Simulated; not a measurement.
**C₂H₈BN: a spread of methods and bases**

How do the results and run time of C₂H₈BN respond when the settings are drawn wide?

Computed with an electronic-structure code, Gaussian basis. Level: the settings change from run to run.

## 1. The relaxed structure

The geometry comes from an earlier relaxation with PBE0-D4 in a triple-zeta def2 set; it is a stationary point, not always the lowest conformer.

12 atoms, charge 0, spin multiplicity 1.

Atoms are counted from 1 here; the program's logs count them from 0.

Bond lengths: B1–C2 1.547 Å, B1–H5 1.223 Å, B1–H6 1.218 Å, B1–H8 1.224 Å, C2–N3 1.298 Å, C2–H7 1.094 Å, N3–C4 1.445 Å, N3–H9 1.014 Å, C4–H10 1.089 Å, C4–H11 1.092 Å, C4–H12 1.092 Å. Angles: C2–B1–H5 105.7°, C2–B1–H6 111.1°, C2–B1–H8 105.3°, H5–B1–H6 114.2°, H5–B1–H8 105.6°, H6–B1–H8 114.1°, B1–C2–N3 124.8°, B1–C2–H7 122.3°, N3–C2–H7 112.9°, C2–N3–C4 127.6°, C2–N3–H9 115.0°, C4–N3–H9 117.4°, N3–C4–H10 109.0°, N3–C4–H11 110.4°, N3–C4–H12 110.4°, H10–C4–H11 109.1°, H10–C4–H12 109.1°, H11–C4–H12 108.8°.

## 2. PBEsol/pcseg-2

This run has the search for lower states set to off.

in.yaml reads:

```yaml
crystal:
  periodic: [false, false, false]
  atoms:
    - {symbol: B, position_ang: [-1.427201, 1.341241, -0.043449]}
    - {symbol: C, position_ang: [-0.329973, 0.322647, -0.432725]}
    - {symbol: N, position_ang: [0.381116, -0.359722, 0.411679]}
    - {symbol: C, position_ang: [1.413787, -1.326735, 0.115866]}
    - {symbol: H, position_ang: [-1.117802, 2.387952, -0.595342]}
    - {symbol: H, position_ang: [-1.536458, 1.427707, 1.166804]}
    - {symbol: H, position_ang: [-0.077908, 0.104263, -1.474276]}
    - {symbol: H, position_ang: [-2.441129, 0.956424, -0.610238]}
    - {symbol: H, position_ang: [0.174351, -0.182462, 1.388277]}
    - {symbol: H, position_ang: [1.523855, -1.409364, -0.964348]}
    - {symbol: H, position_ang: [1.148605, -2.304639, 0.523131]}
    - {symbol: H, position_ang: [2.365857, -1.012412, 0.548519]}
basis:
  gaussian: {orbitals: pcseg-2}
hamiltonian: {xc: {name: PBEsol}}
scf: {lower_state_search: off}
output: {forces: true}
```

The run is started by

```bash
$ dft run in.yaml --threads 2 --pin off --events-out ev --progress --plain --max-ram 4352MiB
```

Output:

```text
Functional definition: PBEsol
  name "PBEsol"
  cite "Perdew et al., Phys. Rev. Lett. 100, 136406 (2008) doi:10.1103/PhysRevLett.100.136406"
  cite "Perdew, Burke & Ernzerhof, Phys. Rev. Lett. 77, 3865 (1996) doi:10.1103/PhysRevLett.77.3865"
  parent pbesol
  exchange = pbesol_x
  correlation = pbesol_c
these checks for a lower state are left out or cut short: stability, starts, cluster_reference, orbital_swaps, neighbouring_geometries, increment
1066 factors; their error is unknown
mean field evaluation 1: about -4333.7920 eV, gradient 6.9e1 eV
mean field evaluation 2: about -4322.6395 eV, gradient 9.0e1 eV
mean field evaluation 4: about -4345.8621 eV, gradient 1.1e1 eV
mean field evaluation 8: about -4346.1951 eV, gradient 2.2e-1 eV
mean field evaluation 16: about -4346.1232 eV, gradient 4.4e-4 eV
mean field -4346.12316993 eV, -159.7170805869 hartree, gradient 6.7e-6 eV, S^2 0.000000; 0 other end points of the search recorded, 0 dependent functions left out
the calculation of the forces begins
reference -4346.12322715 eV, -159.7170826896 hartree; 16, 16 occupied and 216, 216 virtual orbitals, 1066 factors
Total energy: -4346.12322715 eV, -159.7170826896 hartree
Atom 0 at    -1.427201     1.341241    -0.043449 Å, force     0.311578    -0.285677     0.032606 eV/Å
Atom 1 at    -0.329973     0.322647    -0.432725 Å, force    -0.567879     0.530224    -0.042438 eV/Å
Atom 2 at     0.381116    -0.359722     0.411679 Å, force     0.365264    -0.340705    -0.070923 eV/Å
Atom 3 at     1.413787    -1.326735     0.115866 Å, force    -0.163019     0.152524     0.080044 eV/Å
Atom 4 at    -1.117802     2.387952    -0.595342 Å, force    -0.020908     0.148874    -0.116101 eV/Å
Atom 5 at    -1.536458     1.427707     1.166804 Å, force    -0.020844     0.015652     0.165453 eV/Å
Atom 6 at    -0.077908     0.104263    -1.474276 Å, force     0.091446    -0.080284    -0.336295 eV/Å
Atom 7 at    -2.441129     0.956424    -0.610238 Å, force    -0.148860     0.010594    -0.117571 eV/Å
Atom 8 at     0.174351    -0.182462     1.388277 Å, force    -0.108942     0.093525     0.488929 eV/Å
Atom 9 at     1.523855    -1.409364    -0.964348 Å, force     0.027513    -0.019235    -0.323716 eV/Å
Atom 10 at     1.148605    -2.304639     0.523131 Å, force    -0.057518    -0.298144     0.116599 eV/Å
Atom 11 at     2.365857    -1.012412     0.548519 Å, force     0.292170     0.072650     0.123413 eV/Å
Dipole moment:     0.959617    -0.901043     0.062935 e Å
Checks for a lower state left out: stability, starts, cluster_reference, orbital_swaps, neighbouring_geometries, increment
```

Wall time 2.7 s (2 threads of Arm Neoverse V1, shared host).

Largest force 0.778 eV/Å, dipole 6.33 D.

## 3. B2GP-PLYP/def2-mTZVP

Edit in.yaml of step 2 so:

```diff
@@ -16,5 +16,3 @@
 basis:
-  gaussian: {orbitals: pcseg-2}
-hamiltonian: {xc: {name: PBEsol}}
-scf: {lower_state_search: off}
-output: {forces: true}
+  gaussian: {orbitals: def2-mTZVP}
+hamiltonian: {xc: {name: B2GP-PLYP}}
```

Launched as before.

Output:

```text
Functional definition: B2GP-PLYP
  name "B2GP-PLYP"
  cite "Karton, Tarnopolsky, Lamère, Schatz & Martin, J. Phys. Chem. A 112, 12868 (2008) doi:10.1021/jp801805p"
  cite "Becke, Phys. Rev. A 38, 3098 (1988) doi:10.1103/PhysRevA.38.3098"
  cite "Lee, Yang & Parr, Phys. Rev. B 37, 785 (1988) doi:10.1103/PhysRevB.37.785"
  parameter a = 0.65
  parameter c = 0.36
  exchange = (1 - a)*b88_x + a*exact_x
  correlation = (1 - c)*lyp_c + c*(mp2_os + mp2_ss)
972 factors; integrals over basis functions are off by at most 1.2e-3 eV
mean field evaluation 1: about -4354.7120 eV, gradient 3.6e1 eV
mean field evaluation 2: about -4354.7099 eV, gradient 3.6e1 eV
mean field evaluation 4: about -4358.1084 eV, gradient 2.7e0 eV
mean field evaluation 8: about -4358.1285 eV, gradient 2.8e-1 eV
mean field evaluation 16: about -4358.1287 eV, gradient 2.3e-5 eV
mean field -4358.12871326 eV, -160.1582761666 hartree, gradient 3.4e-6 eV, S^2 0.000000; 0 other end points of the search recorded, 0 dependent functions left out
4 core orbitals not correlated: weight in the atoms' cores, before any rotation towards them, 1.000 or more for the frozen orbitals, at most 0.000 for the correlated occupied ones
reference -4358.12884639 eV, -160.1582810590 hartree; 12, 12 occupied and 84, 84 virtual orbitals, 972 factors
second order -16.77995124 eV of doubles, -0.00000000 eV of singles
Total energy: -4364.16962884 eV, -160.3802757194 hartree
```

It took 2.4 s on 2 threads of Arm Neoverse V1, shared host.

## 4. rPW86-PBE/def2-SVP

This run has relativity set to scalar, the search for lower states set to off.

Edit in.yaml of step 3 so:

```diff
@@ -16,3 +16,4 @@
 basis:
-  gaussian: {orbitals: def2-mTZVP}
-hamiltonian: {xc: {name: B2GP-PLYP}}
+  gaussian: {orbitals: def2-SVP}
+hamiltonian: {xc: {name: rPW86-PBE}, pseudopotentials: {relativity: scalar}}
+scf: {lower_state_search: off}
```

Launched as before.

Output:

```text
Functional definition: rPW86-PBE
  name "rPW86-PBE"
  cite "Murray, Lee & Langreth, J. Chem. Theory Comput. 5, 2754 (2009) doi:10.1021/ct900365q"
  cite "Perdew, Burke & Ernzerhof, Phys. Rev. Lett. 77, 3865 (1996) doi:10.1103/PhysRevLett.77.3865"
  parent pbe
  exchange = rpw86_x
  correlation = pbe_c
these checks for a lower state are left out or cut short: stability, starts, cluster_reference, orbital_swaps, neighbouring_geometries, increment
1106 factors; their error is unknown
mean field evaluation 1: about -4369.0737 eV, gradient 5.5e1 eV
mean field evaluation 2: about -4365.2656 eV, gradient 6.6e1 eV
mean field evaluation 4: about -4378.1568 eV, gradient 5.7e0 eV
mean field evaluation 8: about -4378.2541 eV, gradient 1.4e-1 eV
mean field evaluation 16: about -4378.2042 eV, gradient 9.0e-5 eV
mean field -4378.20421953 eV, -160.8960374141 hartree, gradient 1.1e-6 eV, S^2 0.000000; 0 other end points of the search recorded, 0 dependent functions left out
reference -4378.20432296 eV, -160.8960412153 hartree; 16, 16 occupied and 80, 80 virtual orbitals, 1106 factors
Total energy: -4378.20432296 eV, -160.8960412153 hartree
Relativity: scalar
Checks for a lower state left out: stability, starts, cluster_reference, orbital_swaps, neighbouring_geometries, increment
```

Wall time 2 s (2 threads of Arm Neoverse V1, shared host).

## 5. PBE-QIDH/def2-TZVP

Options: multiplicity 3, coordinates scaled by 0.92, finite nuclei.

in.yaml reads:

```yaml
crystal:
  periodic: [false, false, false]
  atoms:
    - {symbol: B, position_ang: [-1.313025, 1.233942, -0.039973]}
    - {symbol: C, position_ang: [-0.303575, 0.296835, -0.398107]}
    - {symbol: N, position_ang: [0.350626, -0.330944, 0.378745]}
    - {symbol: C, position_ang: [1.300684, -1.220596, 0.106597]}
    - {symbol: H, position_ang: [-1.028378, 2.196916, -0.547715]}
    - {symbol: H, position_ang: [-1.413542, 1.313491, 1.073460]}
    - {symbol: H, position_ang: [-0.071675, 0.095922, -1.356334]}
    - {symbol: H, position_ang: [-2.245839, 0.879910, -0.561419]}
    - {symbol: H, position_ang: [0.160403, -0.167865, 1.277215]}
    - {symbol: H, position_ang: [1.401947, -1.296615, -0.887201]}
    - {symbol: H, position_ang: [1.056717, -2.120268, 0.481281]}
    - {symbol: H, position_ang: [2.176588, -0.931419, 0.504638]}
basis:
  gaussian: {orbitals: def2-TZVP, nuclear_model: gaussian}
magnetization: {spin_polarized: true, initial_magnetization: 2}
hamiltonian: {xc: {name: PBE-QIDH}}
```

Launched as before.

Output:

```text
Functional definition: PBE-QIDH
  name "PBE-QIDH"
  cite "Brémond, Sancho-García, Pérez-Jiménez & Adamo, J. Chem. Phys. 141, 031101 (2014) doi:10.1063/1.4890314"
  cite "Perdew, Burke & Ernzerhof, Phys. Rev. Lett. 77, 3865 (1996) doi:10.1103/PhysRevLett.77.3865"
  parameter a = 3^(-1/3)
  parameter c = 1/3
  exchange = (1 - a)*pbe_x + a*exact_x
  correlation = (1 - c)*pbe_c + c*(mp2_os + mp2_ss)
1178 factors; integrals over basis functions are off by at most 1.0e-3 eV
mean field evaluation 1: about -4344.7734 eV, gradient 3.4e1 eV
mean field evaluation 2: about -4344.9196 eV, gradient 3.4e1 eV
mean field evaluation 4: about -4350.4563 eV, gradient 4.5e0 eV
mean field evaluation 8: about -4350.5829 eV, gradient 8.7e-1 eV
mean field evaluation 16: about -4350.6098 eV, gradient 1.5e-2 eV
mean field evaluation 32: about -4350.6098 eV, gradient 1.4e-4 eV
mean field -4350.60978026 eV, -159.8819604752 hartree, gradient 6.1e-6 eV, S^2 2.023629; 4 other end points of the search recorded, 0 dependent functions left out
4 core orbitals not correlated: weight in the atoms' cores, before any rotation towards them, 1.000 or more for the frozen orbitals, at most 0.000 for the correlated occupied ones
reference -4350.60979365 eV, -159.8819609673 hartree; 13, 11 occupied and 155, 157 virtual orbitals, 1178 factors
second order -19.70852446 eV of doubles, -0.00000000 eV of singles
Total energy: -4357.17930180 eV, -160.1233859390 hartree
```

It took 17 s on 2 threads of Arm Neoverse V1, shared host; peak memory 0.44 GiB.

⟨S²⟩ 2.024.

## 6. MP2/def2-TZVPD

Options: a grid of angular degree 23, relativity set to none.

in.yaml reads:

```yaml
crystal:
  periodic: [false, false, false]
  atoms:
    - {symbol: B, position_ang: [-1.427201, 1.341241, -0.043449]}
    - {symbol: C, position_ang: [-0.329973, 0.322647, -0.432725]}
    - {symbol: N, position_ang: [0.381116, -0.359722, 0.411679]}
    - {symbol: C, position_ang: [1.413787, -1.326735, 0.115866]}
    - {symbol: H, position_ang: [-1.117802, 2.387952, -0.595342]}
    - {symbol: H, position_ang: [-1.536458, 1.427707, 1.166804]}
    - {symbol: H, position_ang: [-0.077908, 0.104263, -1.474276]}
    - {symbol: H, position_ang: [-2.441129, 0.956424, -0.610238]}
    - {symbol: H, position_ang: [0.174351, -0.182462, 1.388277]}
    - {symbol: H, position_ang: [1.523855, -1.409364, -0.964348]}
    - {symbol: H, position_ang: [1.148605, -2.304639, 0.523131]}
    - {symbol: H, position_ang: [2.365857, -1.012412, 0.548519]}
basis:
  gaussian: {orbitals: def2-TZVPD, final_grid: {core_spheres: 8, valence_spheres: 7, degree: 23}}
hamiltonian: {xc: {name: HF}, pseudopotentials: {relativity: none}}
correlation: {method: mp2}
output: {forces: true}
```

Same command.

Output:

```text
Functional definition: HF
  name "HF"
  cite "Fock, Z. Phys. 61, 126 (1930) doi:10.1007/BF01340294"
  parent pbe
  exchange = exact_x
  correlation = 0
1548 factors; integrals over basis functions are off by at most 1.1e-3 eV
mean field evaluation 1: about -4338.3485 eV, gradient 3.0e1 eV
mean field evaluation 2: about -4338.3487 eV, gradient 3.0e1 eV
mean field evaluation 4: about -4341.1654 eV, gradient 2.6e0 eV
mean field evaluation 8: about -4341.1991 eV, gradient 6.4e-4 eV
mean field -4341.19906795 eV, -159.5361231767 hartree, gradient 1.1e-6 eV, S^2 0.000000; 0 other end points of the search recorded, 0 dependent functions left out
4 core orbitals not correlated: weight in the atoms' cores, before any rotation towards them, 1.000 or more for the frozen orbitals, at most 0.000 for the correlated occupied ones
reference -4341.19906795 eV, -159.5361231767 hartree; 12, 12 occupied and 204, 204 virtual orbitals, 1548 factors
second order -17.86110750 eV of doubles, -0.00000000 eV of singles
the calculation of the forces begins
Total energy: -4359.06017545 eV, -160.1925067707 hartree
Atom 0 at    -1.427201     1.341241    -0.043449 Å, force    -0.332823     0.308991    -0.001057 eV/Å
Atom 1 at    -0.329973     0.322647    -0.432725 Å, force     0.116881    -0.103959    -0.219789 eV/Å
Atom 2 at     0.381116    -0.359722     0.411679 Å, force    -0.045314     0.041758     0.035658 eV/Å
Atom 3 at     1.413787    -1.326735     0.115866 Å, force     0.270686    -0.253285    -0.094022 eV/Å
Atom 4 at    -1.117802     2.387952    -0.595342 Å, force     0.030717    -0.061416     0.066185 eV/Å
Atom 5 at    -1.536458     1.427707     1.166804 Å, force     0.030320    -0.027833    -0.036703 eV/Å
Atom 6 at    -0.077908     0.104263    -1.474276 Å, force     0.024130    -0.023838     0.026697 eV/Å
Atom 7 at    -2.441129     0.956424    -0.610238 Å, force     0.061824    -0.025628     0.066038 eV/Å
Atom 8 at     0.174351    -0.182462     1.388277 Å, force    -0.064328     0.057514     0.149709 eV/Å
Atom 9 at     1.523855    -1.409364    -0.964348 Å, force    -0.016390     0.015501     0.025908 eV/Å
Atom 10 at     1.148605    -2.304639     0.523131 Å, force    -0.014415     0.061238    -0.008529 eV/Å
Atom 11 at     2.365857    -1.012412     0.548519 Å, force    -0.061288     0.010957    -0.010095 eV/Å
Dipole moment:     1.065637    -0.999803     0.078057 e Å
```

Run time: 12 s. Hardware: 2 threads of Arm Neoverse V1, shared host; peak memory 0.68 GiB.

Largest force 0.454 eV/Å, dipole 7.03 D.

## 7. CCSD/def2-TZVPD

Options: atoms shaken by 0.03 Å, correlated electrons set to all, 1 DIIS vectors.

in.yaml reads:

```yaml
crystal:
  periodic: [false, false, false]
  atoms:
    - {symbol: B, position_ang: [-1.434677, 1.346278, -0.057781]}
    - {symbol: C, position_ang: [-0.248666, 0.329218, -0.402535]}
    - {symbol: N, position_ang: [0.373071, -0.351669, 0.421901]}
    - {symbol: C, position_ang: [1.407749, -1.369276, 0.126548]}
    - {symbol: H, position_ang: [-1.125961, 2.386338, -0.578038]}
    - {symbol: H, position_ang: [-1.539063, 1.462465, 1.157871]}
    - {symbol: H, position_ang: [-0.132923, 0.102630, -1.462912]}
    - {symbol: H, position_ang: [-2.457379, 0.977260, -0.590357]}
    - {symbol: H, position_ang: [0.171177, -0.114477, 1.364408]}
    - {symbol: H, position_ang: [1.503961, -1.405706, -0.998989]}
    - {symbol: H, position_ang: [1.146676, -2.350240, 0.524679]}
    - {symbol: H, position_ang: [2.387571, -1.001135, 0.541964]}
basis:
  gaussian: {orbitals: def2-TZVPD}
hamiltonian: {xc: {name: HF}}
correlation: {method: ccsd, electrons: all, diis_vectors: 1}
```

Launched as before.

Output:

```text
Functional definition: HF
  name "HF"
  cite "Fock, Z. Phys. 61, 126 (1930) doi:10.1007/BF01340294"
  parent pbe
  exchange = exact_x
  correlation = 0
1547 factors; integrals over basis functions are off by at most 9.6e-4 eV
mean field evaluation 1: about -4338.0927 eV, gradient 3.0e1 eV
mean field evaluation 2: about -4338.0929 eV, gradient 3.0e1 eV
mean field evaluation 4: about -4340.9175 eV, gradient 2.7e0 eV
mean field evaluation 8: about -4340.9498 eV, gradient 4.8e-4 eV
mean field evaluation 16: about -4340.9495 eV, gradient 2.2e-1 eV
mean field -4340.94975486 eV, -159.5269610896 hartree, gradient 1.3e-6 eV, S^2 0.000000; 0 other end points of the search recorded, 0 dependent functions left out
reference -4340.94975486 eV, -159.5269610896 hartree; 16, 16 occupied and 204, 204 virtual orbitals, 1547 factors
second order -19.77497974 eV of doubles, -0.00000000 eV of singles
cycle   1  -20.63583853 eV  change   -8.6e-1 eV  update   9.8e-2
cycle   2  -21.16091529 eV  change   -5.3e-1 eV  update   2.8e-2
cycle   3  -21.17901890 eV  change   -1.8e-2 eV  update   1.6e-2
cycle   4  -21.23431091 eV  change   -5.5e-2 eV  update   6.9e-3
cycle   5  -21.23697293 eV  change   -2.7e-3 eV  update   4.6e-3
cycle   6  -21.24534806 eV  change   -8.4e-3 eV  update   1.8e-3
cycle   7  -21.24495370 eV  change    3.9e-4 eV  update   1.4e-3
cycle   8  -21.24690988 eV  change   -2.0e-3 eV  update   7.5e-4
cycle   9  -21.24716771 eV  change   -2.6e-4 eV  update   5.2e-4
cycle  10  -21.24760204 eV  change   -4.3e-4 eV  update   1.8e-4
cycle  11  -21.24759474 eV  change    7.3e-6 eV  update   1.5e-4
cycle  12  -21.24769713 eV  change   -1.0e-4 eV  update   8.9e-5
cycle  13  -21.24774632 eV  change   -4.9e-5 eV  update   5.1e-5
cycle  14  -21.24774385 eV  change    2.5e-6 eV  update   1.8e-5
Total energy: -4362.19749871 eV, -160.3078012739 hartree
```

Wall time 1.9 min (2 threads of Arm Neoverse V1, shared host); peak memory 3.8 GiB.

T1 0.013.

## 8. revPBE/6-31G

Options: coordinates scaled by 1.05, D4 dispersion, high accuracy, the search for lower states set to full.

in.yaml reads:

```yaml
crystal:
  periodic: [false, false, false]
  atoms:
    - {symbol: B, position_ang: [-1.498561, 1.408303, -0.045621]}
    - {symbol: C, position_ang: [-0.346472, 0.338779, -0.454361]}
    - {symbol: N, position_ang: [0.400171, -0.377708, 0.432263]}
    - {symbol: C, position_ang: [1.484476, -1.393071, 0.121659]}
    - {symbol: H, position_ang: [-1.173692, 2.507349, -0.625109]}
    - {symbol: H, position_ang: [-1.613281, 1.499093, 1.225145]}
    - {symbol: H, position_ang: [-0.081803, 0.109476, -1.547989]}
    - {symbol: H, position_ang: [-2.563186, 1.004245, -0.640750]}
    - {symbol: H, position_ang: [0.183069, -0.191585, 1.457691]}
    - {symbol: H, position_ang: [1.600048, -1.479832, -1.012566]}
    - {symbol: H, position_ang: [1.206036, -2.419871, 0.549288]}
    - {symbol: H, position_ang: [2.484150, -1.063033, 0.575945]}
basis:
  gaussian: {orbitals: 6-31G}
hamiltonian: {xc: {name: revPBE}, dispersion: d4}
accuracy: high
scf: {lower_state_search: full}
```

Same command.

Output:

```text
Functional definition: revPBE
  name "revPBE"
  cite "Zhang & Yang, Phys. Rev. Lett. 80, 890 (1998) doi:10.1103/PhysRevLett.80.890"
  cite "Perdew, Burke & Ernzerhof, Phys. Rev. Lett. 77, 3865 (1996) doi:10.1103/PhysRevLett.77.3865"
  parameter kappa = 1.245
  parameter beta = 0.06672455060314922
  exchange = pbe_x(kappa = kappa, mu = beta*pi^2/3)
  correlation = pbe_c(beta = beta)
1435 factors; integrals over basis functions are off by at most 3.5e-9 eV
mean field evaluation 1: about -4362.1727 eV, gradient 4.1e1 eV
mean field evaluation 2: about -4362.1402 eV, gradient 4.1e1 eV
mean field evaluation 4: about -4366.7123 eV, gradient 1.2e1 eV
mean field evaluation 8: about -4367.1384 eV, gradient 9.7e-2 eV
mean field evaluation 16: about -4367.1371 eV, gradient 3.4e-6 eV
mean field -4367.13706292 eV, -160.4893269103 hartree, gradient 9.8e-9 eV, S^2 0.000000; 0 other end points of the search recorded, 0 dependent functions left out
reference -4367.13706641 eV, -160.4893270388 hartree; 16, 16 occupied and 36, 36 virtual orbitals, 1435 factors
Total energy: -4367.75553347 eV, -160.5120552840 hartree
```

Run time: 2.3 s. Hardware: 2 threads of Arm Neoverse V1, shared host.

(Continued in part 2 of 2.)
